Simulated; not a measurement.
# C: a line through an energy map

How does the energy of C (P6_3/mmc, No. 194; 4 atoms in the cell) vary with c/a of the conventional cell, at volume per atom = 7.804 Å³?

The COD entry's cell or inner coordinates are ideal or old and differ from later refinements, so a difference from it is no clean test against experiment.

Computed with an electronic-structure code (DFT PBE+D3(BJ), scalar-relativistic, plane waves, PAW, unless a step's input says otherwise).

39 further runs of the same task are left out: 39 set aside as unsound or not needed. Runs told in other sessions of the task aren't counted.

### 1 The system as given

The structure is hexagonal, space group P6_3/mmc (No. 194). The conventional cell has a = 2.465 Å, b = 2.465 Å, c = 6.741 Å, α = 90.00°, β = 90.00°, γ = 120.00°. C (site symmetry -6m2) is surrounded by 3 C at 1.42 Å.

Coordinates:

```
CELL_PARAMETERS angstrom
2.46495 0.00000 0.00000
-1.23247 2.13471 0.00000
0.00000 0.00000 6.74103
ATOMIC_POSITIONS crystal
C 0.00000 0.00000 0.00250
C 0.00000 0.00000 0.50250
C 0.33333 0.66667 0.00250
C 0.66667 0.33333 0.50250
```

This cell was relaxed beforehand with the same method: volume 8.87 Å³/atom, gap on the mesh none (metal).

### 2 Plan of the line

The energy is mapped over volume and the cell's shape.

The axes are (1) volume per atom: 9 values from 7.804 to 9.932 Å³; (2) c/a of the conventional cell: 9 values from 2.280 to 3.281.

Nothing else is relaxed (symmetry fixes all fractional coordinates). Energies count from the relaxed crystal. Points are written as (first, second).

### 3 Grid point (7.804 Å³, 2.280)

Contents of input.yaml:

```yaml
crystal:
  lattice:
    - [2.5098993555, 0.0, 0.0]
    - [-1.2549496777, 2.1736366028, 0.0]
    - [0.0, 0.0, 5.7218175607]
  atoms:
    - { symbol: C, position: [0.0, 0.0, 0.0025] }
    - { symbol: C, position: [0.0, 0.0, 0.5025] }
    - { symbol: C, position: [0.3333333333, 0.6666666667, 0.0025] }
    - { symbol: C, position: [0.6666666667, 0.3333333333, 0.5025] }
basis:
  ecutwfc: 520.0
kpoints:
  mp_grid: { grid: [21, 21, 8] }
hamiltonian:
  xc: pbe
  pseudopotentials: { kind: paw, paw: { folder: soft_1 } }
  dispersion: d3bj
scf:
  occupations: { method: gaussian, width: 0.15 }
output:
  forces: true
  stress: true
  eigenvalues: true
```

Run with:

```
$ dft run input.yaml --threads 2 --pin off --max-ram 4096MiB --backend cpu --events-out ev --progress --plain --runs-dir out
```

What it wrote (excerpt; [...] marks lines left out):

```text
Warning: RAYON_NUM_THREADS=2 ignored (pool sized by the plan → 2); use --threads N
[...]
Pseudopotentials: kind: paw
Pseudopotential: C, paw, valence charge 4, recommended cutoff 420 eV (normal), <dir>
Functional definition: PBE
[...]
Crystal: 4 atoms, lattice volume = 31.216 Å³
Basis set: ecut = 520 eV, 861 PW (Γ), exchange–correlation on 40×40×90 points (8 copies of the dense FFT grid, shifted against one another)
Bands: 12, of which v1, the nominal top of the filled ones, is band 8 counted from 1 (7 counted from 0)
Symmetry: 24 space group operations
Space group: P63/mmc (ITA 194), of the structure as read, at distance tolerance 3.1e-5 Å
k-points: 240 of 3528
[...]
SCF iter   1: F=—  HF=-1005.740156 eV  |F-HF|=—  |Δ(HF+E_count)|=         —  Δρ=1.27e-1  dr2=4.05e0  ethr=3.10e-3  ⟨swp⟩=4.0  Hψ=14469  notcnv=0
[...]
SCF iter   7: F=-1004.076890 eV  HF=-1004.076890 eV  |F-HF|=9.42e-11  |Δ(HF+E_count)|=   1.39e-7  Δρ=9.23e-7  dr2=1.87e-10  ethr=1.77e-10  ⟨swp⟩=2.2  Hψ=10217  notcnv=0
[...]
SCF converged after 7 iterations
Free energy (F): -1004.076890 eV
[...]
E sigma→0 (E₀):  -1004.076482 eV
Entropy (-TS):   -0.000816 eV (-0.204 meV/atom)
Fermi energy:    8.419179 eV
[...]
--- Forces (eV/Å), atoms counted from 1 ---
  atom   1  C      0.00000000     0.00000000     0.00000000
  atom   2  C      0.00000000    -0.00000000     0.00000000
  atom   3  C      0.00000000     0.00000000     0.00000000
  atom   4  C     -0.00000000     0.00000000     0.00000000
[...]
--- Stress (GPa, compression-positive) ---
      -26.305129      -0.000000       0.000000
       -0.000000     -26.305129       0.000000
        0.000000       0.000000      13.844907
  P = ⅓ Tr σ = -12.9218 GPa (-129.218 kbar)
--- Band table (eV; the first three rows and the last of 240) ---
  k-point 0: bands = ["-11.0568", "-10.1179", "-0.5564", "3.5786", "5.4385", "5.4385", "5.5299", "5.5299", "14.9492", "16.4204", "16.4204", "16.6148"]
[...]
```

Run time: 4.9 s. Hardware: 2 threads of Arm Neoverse V1, shared host; peak memory 0.37 GiB.

Energy on the map's scale: 67 meV/atom.

### 4 Point (7.804 Å³, 2.497)

input.yaml, as its differences from that of step 3:

```diff
@@ -2,5 +2,5 @@
   lattice:
-    - [2.5098993555, 0.0, 0.0]
-    - [-1.2549496777, 2.1736366028, 0.0]
-    - [0.0, 0.0, 5.7218175607]
+    - [2.4349038909, 0.0, 0.0]
+    - [-1.2174519454, 2.1086886253, 0.0]
+    - [0.0, 0.0, 6.0797115251]
   atoms:
```

Run with:

```
$ dft run input.yaml --threads 2 --pin off --max-ram 4096MiB --backend cpu --events-out ev --progress --plain --runs-dir out
```

What it wrote (excerpt; [...] marks lines left out):

```text
[...]
SCF converged after 7 iterations
Free energy (F): -1004.247109 eV
[...]
E sigma→0 (E₀):  -1004.246692 eV
Entropy (-TS):   -0.000835 eV (-0.209 meV/atom)
Fermi energy:    8.419497 eV
[...]
--- Forces (eV/Å), atoms counted from 1 ---
  atom   1  C      0.00000000    -0.00000000     0.00000000
  atom   2  C     -0.00000000     0.00000000     0.00000000
  atom   3  C     -0.00000000    -0.00000000     0.00000000
  atom   4  C      0.00000000     0.00000000     0.00000000
[...]
--- Stress (GPa, compression-positive) ---
       18.693285      -0.000000       0.000000
       -0.000000      18.693285       0.000000
        0.000000       0.000000       6.486778
  P = ⅓ Tr σ = 14.6244 GPa (146.244 kbar)
--- Band table (eV; the first three rows and the last of 240) ---
  k-point 0: bands = ["-11.6448", "-11.0356", "-0.7974", "2.3220", "5.4604", "5.4604", "5.5064", "5.5064", "13.6265", "17.0278", "17.0278", "17.1411"]
[...]
```

Run time: 4.5 s. Hardware: 2 threads of Arm Neoverse V1, shared host; peak memory 0.37 GiB.

That is 25 meV/atom from the zero.

### 5 The run at (7.804 Å³, 2.613)

input.yaml, as its differences from that of step 4:

```diff
@@ -2,5 +2,5 @@
   lattice:
-    - [2.4349038909, 0.0, 0.0]
-    - [-1.2174519454, 2.1086886253, 0.0]
-    - [0.0, 0.0, 6.0797115251]
+    - [2.3982633103, 0.0, 0.0]
+    - [-1.1991316551, 2.0769569517, 0.0]
+    - [0.0, 0.0, 6.2669018561]
   atoms:
```

Run with:

```
$ dft run input.yaml --threads 2 --pin off --max-ram 4096MiB --backend cpu --events-out ev --progress --plain --runs-dir out
```

What it wrote (excerpt; [...] marks lines left out):

```text
Warning: RAYON_NUM_THREADS=2 ignored (pool sized by the plan → 2); use --threads N
[...]
Pseudopotentials: kind: paw
Pseudopotential: C, paw, valence charge 4, recommended cutoff 420 eV (normal), <dir>
Functional definition: PBE
[...]
Crystal: 4 atoms, lattice volume = 31.216 Å³
Basis set: ecut = 520 eV, 869 PW (Γ), exchange–correlation on 36×36×96 points (8 copies of the dense FFT grid, shifted against one another)
Bands: 12, of which v1, the nominal top of the filled ones, is band 8 counted from 1 (7 counted from 0)
Symmetry: 24 space group operations
Space group: P63/mmc (ITA 194), of the structure as read, at distance tolerance 3.1e-5 Å
k-points: 240 of 3528
[...]
SCF iter   1: F=—  HF=-1006.762935 eV  |F-HF|=—  |Δ(HF+E_count)|=         —  Δρ=1.51e-1  dr2=6.15e0  ethr=3.10e-3  ⟨swp⟩=5.5  Hψ=16228  notcnv=0
[...]
SCF iter   7: F=-1004.093007 eV  HF=-1004.093007 eV  |F-HF|=6.49e-10  |Δ(HF+E_count)|=   1.65e-7  Δρ=3.84e-6  dr2=2.89e-9  ethr=3.59e-10  ⟨swp⟩=2.5  Hψ=10809  notcnv=0
[...]
SCF converged after 7 iterations
Free energy (F): -1004.093007 eV
[...]
E sigma→0 (E₀):  -1004.092584 eV
Entropy (-TS):   -0.000847 eV (-0.212 meV/atom)
Fermi energy:    8.427678 eV
[...]
--- Forces (eV/Å), atoms counted from 1 ---
  atom   1  C      0.00000000    -0.00000000     0.00000000
  atom   2  C     -0.00000000     0.00000000     0.00000000
  atom   3  C     -0.00000000     0.00000000     0.00000000
  atom   4  C     -0.00000000    -0.00000000     0.00000000
[...]
--- Stress (GPa, compression-positive) ---
       43.943163      -0.000000       0.000000
       -0.000000      43.943163       0.000000
        0.000000       0.000000       3.860690
  P = ⅓ Tr σ = 30.5823 GPa (305.823 kbar)
--- Band table (eV; the first three rows and the last of 240) ---
  k-point 0: bands = ["-11.9600", "-11.4769", "-0.9412", "1.7338", "5.4834", "5.4834", "5.5151", "5.5151", "13.0618", "17.3461", "17.3461", "17.4306"]
[...]
```

Run time: 4.7 s. Hardware: 2 threads of Arm Neoverse V1, shared host; peak memory 0.37 GiB.

Energy on the map's scale: 63 meV/atom.

### 6 Grid point (7.804 Å³, 2.735)

input.yaml, as its differences from that of step 5:

```diff
@@ -2,5 +2,5 @@
   lattice:
-    - [2.3982633103, 0.0, 0.0]
-    - [-1.1991316551, 2.0769569517, 0.0]
-    - [0.0, 0.0, 6.2669018561]
+    - [2.3621611693, 0.0, 0.0]
+    - [-1.1810805846, 2.0456915804, 0.0]
+    - [0.0, 0.0, 6.4599263753]
   atoms:
```

Run with:

```
$ dft run input.yaml --threads 2 --pin off --max-ram 4096MiB --backend cpu --events-out ev --progress --plain --runs-dir out
```

What it wrote (excerpt; [...] marks lines left out):

```text
Warning: RAYON_NUM_THREADS=2 ignored (pool sized by the plan → 2); use --threads N
[...]
Pseudopotentials: kind: paw
Pseudopotential: C, paw, valence charge 4, recommended cutoff 420 eV (normal), <dir>
Functional definition: PBE
[...]
Crystal: 4 atoms, lattice volume = 31.216 Å³
Basis set: ecut = 520 eV, 847 PW (Γ), exchange–correlation on 36×36×100 points (8 copies of the dense FFT grid, shifted against one another)
Bands: 12, of which v1, the nominal top of the filled ones, is band 8 counted from 1 (7 counted from 0)
Symmetry: 24 space group operations
Space group: P63/mmc (ITA 194), of the structure as read, at distance tolerance 3.1e-5 Å
k-points: 240 of 3528
[...]
SCF iter   1: F=—  HF=-1006.857066 eV  |F-HF|=—  |Δ(HF+E_count)|=         —  Δρ=1.60e-1  dr2=6.99e0  ethr=3.10e-3  ⟨swp⟩=5.4  Hψ=16337  notcnv=0
[...]
SCF iter   7: F=-1003.773020 eV  HF=-1003.773020 eV  |F-HF|=3.83e-9  |Δ(HF+E_count)|=   2.34e-7  Δρ=7.45e-6  dr2=1.08e-8  ethr=6.25e-10  ⟨swp⟩=7.2  Hψ=17443  notcnv=0
[...]
SCF converged after 7 iterations
Free energy (F): -1003.773020 eV
[...]
E sigma→0 (E₀):  -1003.772591 eV
Entropy (-TS):   -0.000859 eV (-0.215 meV/atom)
Fermi energy:    8.439836 eV
[...]
--- Forces (eV/Å), atoms counted from 1 ---
  atom   1  C     -0.00000000    -0.00000000    -0.00000000
  atom   2  C      0.00000000     0.00000000     0.00000000
  atom   3  C      0.00000000     0.00000000     0.00000000
  atom   4  C     -0.00000000     0.00000000    -0.00000000
[...]
--- Stress (GPa, compression-positive) ---
       69.944225      -0.000000       0.000000
       -0.000000      69.944225       0.000000
        0.000000       0.000000       1.828450
  P = ⅓ Tr σ = 47.2390 GPa (472.390 kbar)
--- Band table (eV; the first three rows and the last of 240) ---
  k-point 0: bands = ["-12.2867", "-11.9078", "-1.1024", "1.1704", "5.5166", "5.5166", "5.5381", "5.5381", "12.5540", "17.6765", "17.6765", "17.7385"]
[...]
```

Run time: 4.2 s. Hardware: 2 threads of Arm Neoverse V1, shared host; peak memory 0.37 GiB.

On the map this point reads 143 meV/atom.

### 7 Point (7.804 Å³, 2.862)

input.yaml, as its differences from that of step 6:

```diff
@@ -2,5 +2,5 @@
   lattice:
-    - [2.3621611693, 0.0, 0.0]
-    - [-1.1810805846, 2.0456915804, 0.0]
-    - [0.0, 0.0, 6.4599263753]
+    - [2.3266211068, 0.0, 0.0]
+    - [-1.1633105534, 2.0149129835, 0.0]
+    - [0.0, 0.0, 6.6587896078]
   atoms:
```

Run with:

```
$ dft run input.yaml --threads 2 --pin off --max-ram 4096MiB --backend cpu --events-out ev --progress --plain --runs-dir out
```

What it wrote (excerpt; [...] marks lines left out):

```text
[...]
SCF converged after 7 iterations
Free energy (F): -1003.289883 eV
[...]
E sigma→0 (E₀):  -1003.289447 eV
Entropy (-TS):   -0.000872 eV (-0.218 meV/atom)
Fermi energy:    8.455757 eV
[...]
--- Forces (eV/Å), atoms counted from 1 ---
  atom   1  C      0.00000000    -0.00000000     0.00000000
  atom   2  C     -0.00000000     0.00000000     0.00000000
  atom   3  C     -0.00000000     0.00000000     0.00000000
  atom   4  C      0.00000000    -0.00000000     0.00000000
[...]
--- Stress (GPa, compression-positive) ---
       95.603695      -0.000000       0.000000
       -0.000000      95.603695       0.000000
        0.000000       0.000000       0.287161
  P = ⅓ Tr σ = 63.8315 GPa (638.315 kbar)
--- Band table (eV; the first three rows and the last of 240) ---
  k-point 0: bands = ["-12.6225", "-12.3285", "-1.2821", "0.6308", "5.5614", "5.5614", "5.5757", "5.5757", "12.0980", "18.0201", "18.0201", "18.0649"]
[...]
```

Wall time 4.2 s (2 threads of Arm Neoverse V1, shared host); peak memory 0.37 GiB.

On the map this point reads 264 meV/atom.

### 8 Grid point (7.804 Å³, 2.995)

input.yaml, as its differences from that of step 7:

```diff
@@ -2,5 +2,5 @@
   lattice:
-    - [2.3266211068, 0.0, 0.0]
-    - [-1.1633105534, 2.0149129835, 0.0]
-    - [0.0, 0.0, 6.6587896078]
+    - [2.2915821531, 0.0, 0.0]
+    - [-1.1457910765, 1.9845683594, 0.0]
+    - [0.0, 0.0, 6.863976023]
   atoms:
```

Run with:

```
$ dft run input.yaml --threads 2 --pin off --max-ram 4096MiB --backend cpu --events-out ev --progress --plain --runs-dir out
```

What it wrote (excerpt; [...] marks lines left out):

```text
[...]
SCF converged after 7 iterations
Free energy (F): -1002.646302 eV
[...]
E sigma→0 (E₀):  -1002.645855 eV
Entropy (-TS):   -0.000895 eV (-0.224 meV/atom)
Fermi energy:    8.475694 eV
[...]
--- Forces (eV/Å), atoms counted from 1 ---
  atom   1  C     -0.00000000     0.00000000    -0.00000000
  atom   2  C      0.00000000    -0.00000000     0.00000000
  atom   3  C     -0.00000000    -0.00000000     0.00000000
  atom   4  C      0.00000000     0.00000000    -0.00000000
[...]
--- Stress (GPa, compression-positive) ---
      121.676304      -0.000000       0.000000
       -0.000000     121.676304       0.000000
        0.000000       0.000000      -0.853915
  P = ⅓ Tr σ = 80.8329 GPa (808.329 kbar)
--- Band table (eV; the first three rows and the last of 240) ---
  k-point 0: bands = ["-12.9660", "-12.7405", "-1.4812", "0.1123", "5.6189", "5.6189", "5.6282", "5.6282", "11.6873", "17.6544", "18.3787", "18.3787"]
[...]
```

Wall time 4.3 s (2 threads of Arm Neoverse V1, shared host); peak memory 0.37 GiB.

That is 425 meV/atom from the zero.

### 9 Grid point (7.804 Å³, 3.135)

input.yaml, as its differences from that of step 8:

```diff
@@ -2,5 +2,5 @@
   lattice:
-    - [2.2915821531, 0.0, 0.0]
-    - [-1.1457910765, 1.9845683594, 0.0]
-    - [0.0, 0.0, 6.863976023]
+    - [2.2570969409, 0.0, 0.0]
+    - [-1.1285484704, 1.9547032896, 0.0]
+    - [0.0, 0.0, 7.0753217806]
   atoms:
```

Run with:

```
$ dft run input.yaml --threads 2 --pin off --max-ram 4096MiB --backend cpu --events-out ev --progress --plain --runs-dir out
```

What it wrote (excerpt; [...] marks lines left out):

```text
Warning: RAYON_NUM_THREADS=2 ignored (pool sized by the plan → 2); use --threads N
[...]
Pseudopotentials: kind: paw
Pseudopotential: C, paw, valence charge 4, recommended cutoff 420 eV (normal), <dir>
Functional definition: PBE
[...]
Crystal: 4 atoms, lattice volume = 31.216 Å³
Basis set: ecut = 520 eV, 837 PW (Γ), exchange–correlation on 36×36×108 points (8 copies of the dense FFT grid, shifted against one another)
Bands: 12, of which v1, the nominal top of the filled ones, is band 8 counted from 1 (7 counted from 0)
Symmetry: 24 space group operations
Space group: P63/mmc (ITA 194), of the structure as read, at distance tolerance 3.1e-5 Å
k-points: 240 of 3528
[...]
SCF iter   1: F=—  HF=-1006.422187 eV  |F-HF|=—  |Δ(HF+E_count)|=         —  Δρ=1.88e-1  dr2=1.00e1  ethr=3.10e-3  ⟨swp⟩=5.3  Hψ=17032  notcnv=0
[...]
SCF iter   7: F=-1001.837833 eV  HF=-1001.837833 eV  |F-HF|=1.94e-9  |Δ(HF+E_count)|=   4.60e-9  Δρ=4.72e-6  dr2=4.69e-9  ethr=6.18e-10  ⟨swp⟩=3.0  Hψ=11692  notcnv=0
[...]
SCF converged after 7 iterations
Free energy (F): -1001.837833 eV
[...]
E sigma→0 (E₀):  -1001.837369 eV
Entropy (-TS):   -0.000928 eV (-0.232 meV/atom)
Fermi energy:    8.499954 eV
[...]
--- Forces (eV/Å), atoms counted from 1 ---
  atom   1  C     -0.00000000    -0.00000000     0.00000000
  atom   2  C      0.00000000     0.00000000     0.00000000
  atom   3  C      0.00000000     0.00000000     0.00000000
  atom   4  C     -0.00000000    -0.00000000     0.00000000
[...]
--- Stress (GPa, compression-positive) ---
      149.869712      -0.000000       0.000000
       -0.000000     149.869712       0.000000
        0.000000       0.000000      -1.664030
  P = ⅓ Tr σ = 99.3585 GPa (993.585 kbar)
--- Band table (eV; the first three rows and the last of 240) ---
  k-point 0: bands = ["-13.3146", "-13.1435", "-1.7001", "-0.3860", "5.6899", "5.6899", "5.6959", "5.6959", "11.3164", "16.8064", "18.7529", "18.7529"]
[...]
```

Run time: 4.9 s. Hardware: 2 threads of Arm Neoverse V1, shared host; peak memory 0.37 GiB.

That is 627 meV/atom from the zero.

### 10 Grid point (7.804 Å³, 3.281)

input.yaml, as its differences from that of step 9:

```diff
@@ -2,5 +2,5 @@
   lattice:
-    - [2.2570969409, 0.0, 0.0]
-    - [-1.1285484704, 1.9547032896, 0.0]
-    - [0.0, 0.0, 7.0753217806]
+    - [2.2231278874, 0.0, 0.0]
+    - [-1.1115639437, 1.9252852264, 0.0]
+    - [0.0, 0.0, 7.2931933475]
   atoms:
```

Run with:

```
$ dft run input.yaml --threads 2 --pin off --max-ram 4096MiB --backend cpu --events-out ev --progress --plain --runs-dir out
```

What it wrote (excerpt; [...] marks lines left out):

```text
[...]
SCF converged after 7 iterations
Free energy (F): -1000.850638 eV
[...]
E sigma→0 (E₀):  -1000.850150 eV
Entropy (-TS):   -0.000977 eV (-0.244 meV/atom)
Fermi energy:    8.529101 eV
[...]
--- Forces (eV/Å), atoms counted from 1 ---
  atom   1  C      0.00000000     0.00000000    -0.00000000
  atom   2  C     -0.00000000    -0.00000000     0.00000000
  atom   3  C     -0.00000000    -0.00000000     0.00000000
  atom   4  C      0.00000000     0.00000000    -0.00000000
[...]
--- Stress (GPa, compression-positive) ---
      180.783808      -0.000000       0.000000
       -0.000000     180.783808       0.000000
        0.000000       0.000000      -2.206716
  P = ⅓ Tr σ = 119.7870 GPa (1197.870 kbar)
--- Band table (eV; the first three rows and the last of 240) ---
  k-point 0: bands = ["-13.6671", "-13.5388", "-1.9389", "-0.8669", "5.7753", "5.7753", "5.7791", "5.7791", "10.9789", "16.0166", "19.1439", "19.1439"]
[...]
```

Run time: 4.5 s. Hardware: 2 threads of Arm Neoverse V1, shared host; peak memory 0.37 GiB.

That is 874 meV/atom from the zero.

### 11 Results

```
c/a of the conventional cell  step  energy (meV/atom)  slope (meV/atom per unit)  pressure (GPa)
                       2.280     3                 67                       −572             −13
                       2.386     –                 27                       −199               0
                       2.497     4                 25                        159              15
                       2.613     5                 63                        498              31
                       2.735     6                143                        809              47
                       2.862     7                264                       1081              64
                       2.995     8                425                       1328              81
                       3.135     9                627                       1570              99
                       3.281    10                874                       1811             120
```

Energies count from the relaxed crystal. Rows without a step come from runs not printed here or follow by symmetry. Slopes come from the forces (and the stress, where the cell changes), not from differences of energies.

What this shows: Of the points computed the energy is lowest at 2.497, 25 meV/atom from the zero. The highest point computed, at 3.281, lies 849 meV/atom above the lowest. This is one cut through a surface in two coordinates; the map's lowest point lies off it.
